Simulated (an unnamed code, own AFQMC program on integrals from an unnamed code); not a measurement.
# TiO (singlet): quantum Monte Carlo beside coupled cluster at distance Ti1–O2 = 1.283 Å, def2-SVP

Aim: compute TiO (singlet) with auxiliary-field quantum Monte Carlo on the same integrals as coupled cluster, and set the energies side by side.

The runs use the unnamed code, Gaussian basis, and an in-house AFQMC program on its integrals; all values are calculated; def2-SVP, frozen cores.

Plan: PBE (unrestricted); r2SCAN (unrestricted); PBE0 (unrestricted); B3LYP (unrestricted); wB97M-V (unrestricted); B2PLYP (unrestricted); CCSD(T) on RHF; CCSDT(Q) on RHF; Phaseless AFQMC, single-determinant trial on RHF; Free-projection AFQMC, CISD trial on RHF; Phaseless AFQMC, single-determinant trial on RHF; Phaseless AFQMC, single-determinant trial on RHF; UHF; CCSD(T) on UHF; CCSDT(Q) on UHF; Phaseless AFQMC, CISD trial on UHF; Free-projection AFQMC, CISD trial on UHF; Phaseless AFQMC, single-determinant trial on UHF; Phaseless AFQMC, single-determinant trial on UHF.

15 further runs of the same task are left out: 15 that didn't finish.

## 1. The geometry

The geometry derives from a PBE0/def2-TZVP stationary point (not a proven minimum). One bond is set to the value named and the two fragments are kept rigid.

2 atoms, charge 0, spin multiplicity 1.

Atoms are counted from 1 here; the program's logs count them from 0.

Bond lengths: Ti1–O2 1.283 Å.

## 2. PBE (unrestricted)

Input file in.yaml:

```yaml
crystal:
  periodic: [false, false, false]
  atoms:
    - {symbol: Ti, position_ang: [0.000000, 0.000000, 0.000000]}
    - {symbol: O, position_ang: [0.000000, 0.000000, 1.283000]}
basis:
  gaussian: {orbitals: def2-SVP}
magnetization: {spin_polarized: true, initial_magnetization: 0}
hamiltonian: {xc: {name: PBE}}
output: {orbitals: {seedname: orbitals}}
```

Command:

```console
$ dft run in.yaml --threads 1 --pin off --events-out ev --progress --plain --max-ram 1382MiB
```

The log of the run:

```text
Functional definition: PBE
  name "PBE"
  cite "Perdew, Burke & Ernzerhof, Phys. Rev. Lett. 77, 3865 (1996) doi:10.1103/PhysRevLett.77.3865"
  parent pbe
  parameter kappa = 0.804
  parameter beta = 0.06672455060314922
  exchange = pbe_x(kappa = kappa, mu = beta*pi^2/3)
  correlation = pbe_c(beta = beta)
523 factors; their error is unknown
mean field evaluation 1: about -25131.8534 eV, gradient 4.4e1 eV
mean field evaluation 2: about -25100.9453 eV, gradient 9.4e1 eV
mean field evaluation 4: about -25130.5479 eV, gradient 5.7e1 eV
mean field evaluation 8: about -25136.0318 eV, gradient 3.4e1 eV
mean field evaluation 16: about -25143.9099 eV, gradient 2.8e-3 eV
mean field evaluation 32: about -25144.2991 eV, gradient 1.4e-2 eV
mean field evaluation 64: about -25144.1300 eV, gradient 5.9e-4 eV
mean field evaluation 96: about -25144.2974 eV, gradient 1.1e-1 eV
mean field evaluation 128: about -25144.2869 eV, gradient 2.3e-1 eV
mean field evaluation 160: about -25144.2992 eV, gradient 5.8e-5 eV
mean field -25144.29917774 eV, -924.0359513638 hartree, gradient 4.3e-6 eV, S^2 0.826193; 12 other end points of the search recorded, 0 dependent functions left out
reference -25144.29921426 eV, -924.0359527059 hartree; 15, 15 occupied and 30, 30 virtual orbitals, 523 factors
Total energy: -25144.29921426 eV, -924.0359527059 hartree
```

Run time: 15 s. Hardware: 1 thread of Arm Neoverse V1, shared host.

From the report: ⟨S²⟩ of the determinant 0.826 (pure singlet: 0.00). The determinant is far from a pure spin state, so its energy mixes those of several spin states (harmless only where they are near-degenerate, as at dissociation).

## 3. r2SCAN (unrestricted)

Changes to in.yaml since step 2:

```diff
@@ -8,3 +8,2 @@
 magnetization: {spin_polarized: true, initial_magnetization: 0}
-hamiltonian: {xc: {name: PBE}}
-output: {orbitals: {seedname: orbitals}}
+hamiltonian: {xc: {name: r2SCAN}}
```

Launched as before.

The log of the run (excerpt; [...] marks lines left out):

```text
Functional definition: r2SCAN
  name "r2SCAN"
  cite "Furness, Kaplan, Ning, Perdew & Sun, J. Phys. Chem. Lett. 11, 8208 (2020) doi:10.1021/acs.jpclett.0c02405"
  cite "Furness, Kaplan, Ning, Perdew & Sun, J. Phys. Chem. Lett. 11, 9248 (2020) doi:10.1021/acs.jpclett.0c03077"
  parent r2scan
[...]
523 factors; their error is unknown
[...]
mean field -25150.36736380 eV, -924.2589530885 hartree, gradient 6.1e-6 eV, S^2 0.897647; 10 other end points of the search recorded, 0 dependent functions left out
reference -25150.36740051 eV, -924.2589544373 hartree; 15, 15 occupied and 30, 30 virtual orbitals, 523 factors
Total energy: -25150.36740051 eV, -924.2589544373 hartree
```

Wall time 33 s (1 thread of Arm Neoverse V1, shared host).

From the report: ⟨S²⟩ of the determinant 0.898 (pure singlet: 0.00). The determinant is far from a pure spin state, so its energy mixes those of several spin states (harmless only where they are near-degenerate, as at dissociation).

## 4. PBE0 (unrestricted)

Changes to in.yaml since step 3:

```diff
@@ -8,2 +8,3 @@
 magnetization: {spin_polarized: true, initial_magnetization: 0}
-hamiltonian: {xc: {name: r2SCAN}}
+hamiltonian: {xc: {name: PBE0}}
+output: {orbitals: {seedname: orbitals}}
```

Launched as before.

The log of the run (excerpt; [...] marks lines left out):

```text
Functional definition: PBE0
  name "PBE0"
  cite "Adamo & Barone, J. Chem. Phys. 110, 6158 (1999) doi:10.1063/1.478522"
  cite "Perdew, Burke & Ernzerhof, Phys. Rev. Lett. 77, 3865 (1996) doi:10.1103/PhysRevLett.77.3865"
  parent pbe
[...]
478 factors; integrals over basis functions are off by at most 1.0e-3 eV
[...]
mean field -25144.59214955 eV, -924.0467178791 hartree, gradient 9.4e-6 eV, S^2 1.001077; 4 other end points of the search recorded, 0 dependent functions left out
reference -25144.59218046 eV, -924.0467190150 hartree; 15, 15 occupied and 30, 30 virtual orbitals, 478 factors
Total energy: -25144.59218046 eV, -924.0467190150 hartree
```

It took 11 s on 1 thread of Arm Neoverse V1, shared host.

From the report: ⟨S²⟩ of the determinant 1.001 (pure singlet: 0.00). The determinant is far from a pure spin state, so its energy mixes those of several spin states (harmless only where they are near-degenerate, as at dissociation).

## 5. B3LYP (unrestricted)

Changes to in.yaml since step 4:

```diff
@@ -8,3 +8,2 @@
 magnetization: {spin_polarized: true, initial_magnetization: 0}
-hamiltonian: {xc: {name: PBE0}}
-output: {orbitals: {seedname: orbitals}}
+hamiltonian: {xc: {name: B3LYP}}
```

The command is unchanged.

The log of the run (excerpt; [...] marks lines left out):

```text
Functional definition: B3LYP
  name "B3LYP"
  cite "Stephens, Devlin, Chabalowski & Frisch, J. Phys. Chem. 98, 11623 (1994) doi:10.1021/j100096a001"
  cite "Becke, Phys. Rev. A 38, 3098 (1988) doi:10.1103/PhysRevA.38.3098"
  cite "Lee, Yang & Parr, Phys. Rev. B 37, 785 (1988) doi:10.1103/PhysRevB.37.785"
  cite "Vosko, Wilk & Nusair, Can. J. Phys. 58, 1200 (1980) doi:10.1139/p80-159"
[...]
478 factors; integrals over basis functions are off by at most 1.0e-3 eV
[...]
mean field -25152.54013056 eV, -924.3388007942 hartree, gradient 1.1e-5 eV, S^2 0.904209; 6 other end points of the search recorded, 0 dependent functions left out
reference -25152.54030166 eV, -924.3388070818 hartree; 15, 15 occupied and 30, 30 virtual orbitals, 478 factors
Total energy: -25152.54030166 eV, -924.3388070818 hartree
```

It took 8.5 s on 1 thread of Arm Neoverse V1, shared host.

From the report: ⟨S²⟩ of the determinant 0.904 (pure singlet: 0.00). The determinant is far from a pure spin state, so its energy mixes those of several spin states (harmless only where they are near-degenerate, as at dissociation).

## 6. wB97M-V (unrestricted)

Changes to in.yaml since step 5:

```diff
@@ -8,2 +8,3 @@
 magnetization: {spin_polarized: true, initial_magnetization: 0}
-hamiltonian: {xc: {name: B3LYP}}
+hamiltonian: {xc: {name: wB97M-V}}
+output: {orbitals: {seedname: orbitals}}
```

Same command.

The log of the run (excerpt; [...] marks lines left out):

```text
Functional definition: wB97M-V
  name "wB97M-V"
  cite "Mardirossian & Head-Gordon, J. Chem. Phys. 144, 214110 (2016) doi:10.1063/1.4952647"
  cite "Becke, J. Chem. Phys. 107, 8554 (1997) doi:10.1063/1.475007"
  cite "Vydrov & Van Voorhis, J. Chem. Phys. 133, 244103 (2010) doi:10.1063/1.3521275"
  # Of w^i u^j: cxij and so on, Table III.
[...]
  gx(w, u) = 1 - cx + cx01*u + cx10*w
  gss(w, u) = css00 + css04*u^4 + css10*w + css20*w^2 + css43*w^4*u^3
  gos(w, u) = cos00 + cos10*w + (cos20 + cos21*u)*w^2 + (cos60 + cos61*u)*w^6
[...]
      + integral(e_c_pw_mod_opposite_spin*gos(b97_w_opposite, b97_u_opposite)) + vv10(b, c)
478 factors; integrals over basis functions are off by at most 1.0e-3 eV
88 factors; integrals over basis functions are off by at most 3.5e-4 eV
[...]
mean field -25150.04328588 eV, -924.2470434444 hartree, gradient 7.3e-6 eV, S^2 1.001238; 3 other end points of the search recorded, 0 dependent functions left out
reference -25150.04332156 eV, -924.2470447555 hartree; 15, 15 occupied and 30, 30 virtual orbitals, 478 factors
Total energy: -25150.04332156 eV, -924.2470447555 hartree
```

Wall time 31 s (1 thread of Arm Neoverse V1, shared host).

From the report: ⟨S²⟩ of the determinant 1.001 (pure singlet: 0.00). The determinant is far from a pure spin state, so its energy mixes those of several spin states (harmless only where they are near-degenerate, as at dissociation).

## 7. B2PLYP (unrestricted)

Changes to in.yaml since step 6:

```diff
@@ -8,3 +8,3 @@
 magnetization: {spin_polarized: true, initial_magnetization: 0}
-hamiltonian: {xc: {name: wB97M-V}}
-output: {orbitals: {seedname: orbitals}}
+hamiltonian: {xc: {name: B2PLYP}}
+correlation: {electrons: outside_noble_gas}
```

The command is unchanged.

The log of the run (excerpt; [...] marks lines left out):

```text
Functional definition: B2PLYP
  name "B2PLYP"
  cite "Grimme, J. Chem. Phys. 124, 034108 (2006) doi:10.1063/1.2148954"
  cite "Becke, Phys. Rev. A 38, 3098 (1988) doi:10.1103/PhysRevA.38.3098"
  cite "Lee, Yang & Parr, Phys. Rev. B 37, 785 (1988) doi:10.1103/PhysRevB.37.785"
[...]
478 factors; integrals over basis functions are off by at most 1.0e-3 eV
[...]
mean field -25140.87509321 eV, -923.9101185781 hartree, gradient 5.5e-6 eV, S^2 1.001715; 8 other end points of the search recorded, 0 dependent functions left out
10 core orbitals not correlated: weight in the atoms' cores, before any rotation towards them, 0.907 or more for the frozen orbitals, at most 0.067 for the correlated occupied ones
reference -25140.87519859 eV, -923.9101224508 hartree; 5, 5 occupied and 30, 30 virtual orbitals, 478 factors
second order -9.47204627 eV of doubles, -0.00000000 eV of singles
Total energy: -25143.43265108 eV, -924.0041070964 hartree
```

It took 12 s on 1 thread of Arm Neoverse V1, shared host.

From the report: ⟨S²⟩ of the determinant 1.002 (pure singlet: 0.00). The determinant is far from a pure spin state, so its energy mixes those of several spin states (harmless only where they are near-degenerate, as at dissociation).

## 8. CCSD(T) on RHF

Input file in.yaml:

```yaml
crystal:
  periodic: [false, false, false]
  atoms:
    - {symbol: Ti, position_ang: [0.000000, 0.000000, 0.000000]}
    - {symbol: O, position_ang: [0.000000, 0.000000, 1.283000]}
basis:
  gaussian: {orbitals: def2-SVP}
magnetization: {spin_polarized: false}
correlation: {method: ccsd_t, electrons: outside_noble_gas, hamiltonian_folder: ham}
```

Same command.

The log of the run (excerpt; [...] marks lines left out):

```text
Functional definition: HF
  name "HF"
  cite "Fock, Z. Phys. 61, 126 (1930) doi:10.1007/BF01340294"
  parent pbe
[...]
478 factors; integrals over basis functions are off by at most 1.0e-3 eV
[...]
mean field -25112.87200600 eV, -922.8810241046 hartree, gradient 8.6e-7 eV, S^2 0.000000; 6 other end points of the search recorded, 0 dependent functions left out; unrestricted orbitals would lower it
determinant -25112.87200600 eV, -922.8810241046 hartree, with singles and doubles -25120.92915959 eV, -923.1771190377 hartree
determinant -25110.24980991 eV, -922.7846601756 hartree, with singles and doubles -25117.74043440 eV, -923.0599355481 hartree
10 core orbitals not correlated: weight in the atoms' cores, before any rotation towards them, 0.913 or more for the frozen orbitals, at most 0.065 for the correlated occupied ones
reference -25112.87200600 eV, -922.8810241046 hartree; 5, 5 occupied and 30, 30 virtual orbitals, 478 factors
second order -8.22784422 eV of doubles, -0.00000000 eV of singles
cycle   1  -8.05654627 eV  change    6.1e-4 eV  update   6.6e-4
[...]
cycle   7  -8.05699753 eV  change    5.2e-6 eV  update   3.6e-6
perturbative correction -0.39609241 eV, -0.0145561278 hartree
Total energy: -25121.32509595 eV, -923.1916694303 hartree
```

It took 1.4 s on 1 thread of Arm Neoverse V1, shared host.

From the report: correlation -8.4531 eV; T1 0.028; largest double amplitude 0.17.

This run also writes the integrals to the folder ham.

## 9. CCSDT(Q) on RHF

Changes to in.yaml since step 8:

```diff
@@ -8,2 +8,2 @@
 magnetization: {spin_polarized: false}
-correlation: {method: ccsd_t, electrons: outside_noble_gas, hamiltonian_folder: ham}
+correlation: {method: ccsdt_q, electrons: outside_noble_gas}
```

Same command.

The log of the run (excerpt; [...] marks lines left out):

```text
Functional definition: HF
  name "HF"
  cite "Fock, Z. Phys. 61, 126 (1930) doi:10.1007/BF01340294"
  parent pbe
[...]
831 factors; integrals over basis functions are off by at most 2.1e-7 eV
[...]
mean field -25112.87213499 eV, -922.8810288446 hartree, gradient 6.0e-6 eV, S^2 0.000000; 6 other end points of the search recorded, 0 dependent functions left out; unrestricted orbitals would lower it
determinant -25112.87213499 eV, -922.8810288446 hartree, with singles and doubles -25120.92940013 eV, -923.1771278773 hartree
determinant -25110.24994162 eV, -922.7846650158 hartree, with singles and doubles -25117.74057489 eV, -923.0599407111 hartree
10 core orbitals not correlated: weight in the atoms' cores, before any rotation towards them, 0.913 or more for the frozen orbitals, at most 0.065 for the correlated occupied ones
reference -25112.87213499 eV, -922.8810288446 hartree; 5, 5 occupied and 30, 30 virtual orbitals, 831 factors
second order -8.22795408 eV of doubles, -0.00000000 eV of singles
cycle   1  -7.45323432 eV  change    7.7e-1 eV  update   1.6e-1
[...]
cycle  17  -8.45772324 eV  change   -7.1e-7 eV  update   9.8e-7
perturbative correction -0.02305938 eV, -0.0008474166 hartree
Total energy: -25121.35291761 eV, -923.1926918576 hartree
```

Run time: 4.6 s. Hardware: 1 thread of Arm Neoverse V1, shared host.

From the report: correlation -8.4808 eV; T1 0.026; largest double amplitude 0.18.

## 10. Phaseless AFQMC, single-determinant trial on RHF

It reads the integrals that the CCSD(T) run on this determinant wrote.

Command:

```console
$ afqmc ham --method phaseless --trial hf --walkers 140 --populations 1 --least-time 40 --time-step 0.005 --steps-per-block 20 --equilibration-blocks 160 --max-blocks 600 --target-error 0.00114 --factor-cut 1e-05 --seed 1938 --taylor-order 6
```

The log of the run:

```text
orbitals 35  electrons 5 5  factors 308 of 478
reference energy -922.88102410 Eh
CCSD correlation -0.29608919 Eh in 12 cycles, weight of the determinant in the CISD state 0.8514
energy of the start -922.881024 Eh
 block  time / (1/Eh)  mean weight  energy / Eh
     1     0.100  1.0016  -922.954020
     2     0.200  1.0000  -923.016998
     3     0.300  1.0023  -923.074942
     4     0.400  1.0044  -923.087066
     5     0.500  1.0014  -923.088975
     6     0.600  1.0025  -923.110480
     7     0.700  0.9988  -923.122600
     8     0.800  1.0012  -923.127362
     9     0.900  1.0012  -923.177243
    10     1.000  0.9997  -923.148786
    20     2.000  1.0009  -923.138532
    39     3.900  0.9992  -923.157649
    58     5.800  1.0014  -923.203538
    77     7.700  1.0006  -923.195824
    96     9.600  1.0002  -923.172809
   115    11.500  1.0018  -923.213739
   134    13.400  1.0007  -923.198383
   153    15.300  1.0006  -923.237596
   172    17.200  0.9985  -923.231369
   191    19.100  1.0002  -923.189874
   210    21.000  0.9995  -923.192090
   229    22.900  1.0009  -923.221524
   248    24.800  1.0007  -923.162160
   267    26.700  0.9986  -923.209511
   286    28.600  1.0001  -923.189322
   305    30.500  1.0031  -923.209353
   324    32.400  1.0009  -923.220880
   343    34.300  0.9998  -923.210883
   362    36.200  1.0018  -923.275988
   381    38.100  0.9981  -923.236766
   400    40.000  1.0006  -923.146907
   419    41.900  1.0020  -923.228902
   438    43.800  0.9996  -923.211226
   457    45.700  0.9999  -923.191293
   476    47.600  0.9999  -923.239672
   495    49.500  0.9992  -923.194157
   514    51.400  0.9997  -923.247798
   533    53.300  0.9982  -923.195520
   552    55.200  1.0007  -923.169968
   571    57.100  1.0028  -923.185302
   590    59.000  0.9992  -923.231957
   609    60.900  0.9989  -923.213447
   628    62.800  1.0011  -923.170642
   647    64.700  1.0017  -923.196655
   666    66.600  1.0019  -923.148922
   685    68.500  1.0000  -923.189363
   704    70.400  0.9989  -923.225561
   723    72.300  1.0016  -923.218666
   742    74.200  0.9997  -923.206483
blocks merged  error / Eh  count
     1  0.001331  600
     2  0.001699  300
     4  0.002148  150
     8  0.002560  75
    16  0.002993  37
    32  0.003174  18
    64  0.004043  9
energy -923.203904 +/- 0.003174 Eh
```

Energy -25121.6580 ± 0.0864 eV. Caveats: constraint bias not in the error; error above the target. The error still grows with block length (0.0814 to 0.1100 eV), so the bar may be too small.

## 11. Free-projection AFQMC, CISD trial on RHF

It reads the integrals that the CCSD(T) run on this determinant wrote.

Command:

```console
$ afqmc ham --method free --trial cisd --walkers 70 --time-step 0.03 --max-blocks 80 --target-error 0.00038 --factor-cut 1e-05 --seed 8787 --times 0,0.21,0.42,0.81,1.2,1.8,2.4,3 --taylor-order 8
```

The log of the run:

```text
orbitals 35  electrons 5 5  factors 308 of 478
reference energy -922.88102410 Eh
CCSD correlation -0.29608919 Eh in 12 cycles, weight of the determinant in the CISD state 0.8514
repeat  energy at the last time / Eh  error
    10  -923.197277  0.004003
    20  -923.191203  0.002834
    30  -923.193037  0.002828
    40  -923.191020  0.002263
    50  -923.191602  0.001939
    60  -923.191169  0.001733
    70  -923.191539  0.001560
    80  -923.191240  0.001387
time / (1/Eh)  energy / Eh  error  mean overlap
  0.00  -923.176560  0.000911  1.1745
  0.21  -923.184361  0.000811  1.1716
  0.42  -923.187095  0.000635  1.1871
  0.81  -923.189674  0.000564  1.1938
  1.20  -923.191797  0.000754  1.1889
  1.80  -923.192466  0.001101  1.1720
  2.40  -923.190967  0.001027  1.1862
  3.00  -923.191240  0.001387  1.1970
energy -923.191240 +/- 0.001387 Eh
```

Hardware: 1 thread of Arm Neoverse V1, shared host.

Energy -25121.3134 ± 0.0377 eV. The run doesn't count as converged. Caveats: remainder of the start not in the error; error above the target.

## 12. Phaseless AFQMC, single-determinant trial on RHF (settings varied)

It reads the integrals that the CCSD(T) run on this determinant wrote.

Command:

```console
$ afqmc ham --method phaseless --trial hf --walkers 40 --populations 1 --least-time 40 --time-step 0.005 --steps-per-block 25 --equilibration-blocks 80 --max-blocks 480 --target-error 0.00076 --factor-cut 1e-05 --seed 9480 --taylor-order 6
```

The log of the run:

```text
orbitals 35  electrons 5 5  factors 308 of 478
reference energy -922.88102410 Eh
CCSD correlation -0.29608919 Eh in 12 cycles, weight of the determinant in the CISD state 0.8514
energy of the start -922.881024 Eh
 block  time / (1/Eh)  mean weight  energy / Eh
     1     0.125  1.0028  -922.974584
     2     0.250  1.0033  -923.056803
     3     0.375  1.0020  -923.089229
     4     0.500  1.0022  -923.059698
     5     0.625  1.0003  -923.113045
     6     0.750  0.9989  -923.103823
     7     0.875  1.0014  -923.114771
     8     1.000  1.0006  -923.108597
     9     1.125  0.9975  -923.140421
    10     1.250  1.0017  -923.161791
    15     1.875  1.0015  -923.199308
    29     3.625  0.9979  -923.216998
    43     5.375  0.9995  -923.168925
    57     7.125  1.0015  -923.144650
    71     8.875  1.0020  -923.131827
    85    10.625  1.0002  -923.185099
    99    12.375  0.9944  -922.923512
   113    14.125  0.9970  -923.210602
   127    15.875  0.9963  -923.438769
   141    17.625  0.9996  -923.224321
   155    19.375  0.9981  -923.150681
   169    21.125  0.9976  -923.229469
   183    22.875  1.0035  -923.249191
   197    24.625  1.0043  -923.298745
   211    26.375  1.0000  -923.285546
   225    28.125  0.9982  -923.171521
   239    29.875  0.9975  -923.194780
   253    31.625  1.0003  -923.354859
   267    33.375  0.9950  -923.200222
   281    35.125  1.0013  -923.211845
   295    36.875  0.9989  -923.265802
   309    38.625  0.9960  -923.168308
   323    40.375  0.9991  -923.361599
   337    42.125  1.0041  -923.226144
   351    43.875  0.9979  -923.224279
   365    45.625  1.0035  -923.329374
   379    47.375  0.9963  -923.152839
   393    49.125  1.0002  -923.261950
   407    50.875  1.0010  -923.139952
   421    52.625  1.0008  -923.163014
   435    54.375  0.9968  -923.264634
   449    56.125  1.0043  -923.378300
   463    57.875  1.0019  -923.177243
   477    59.625  1.0073  -923.177855
   491    61.375  1.0015  -923.246823
   505    63.125  1.0008  -923.270841
   519    64.875  1.0036  -923.242760
   533    66.625  0.9974  -923.091482
   547    68.375  1.0075  -923.208756
blocks merged  error / Eh  count
     1  0.003376  480
     2  0.004466  240
     4  0.005813  120
     8  0.007205  60
    16  0.007640  30
    32  0.007628  15
energy -923.216729 +/- 0.007640 Eh
```

Energy -25122.0070 ± 0.2079 eV. The run doesn't count as converged. Caveats: constraint bias not in the error; error above the target.

(Part 1 of 2 ends here.)
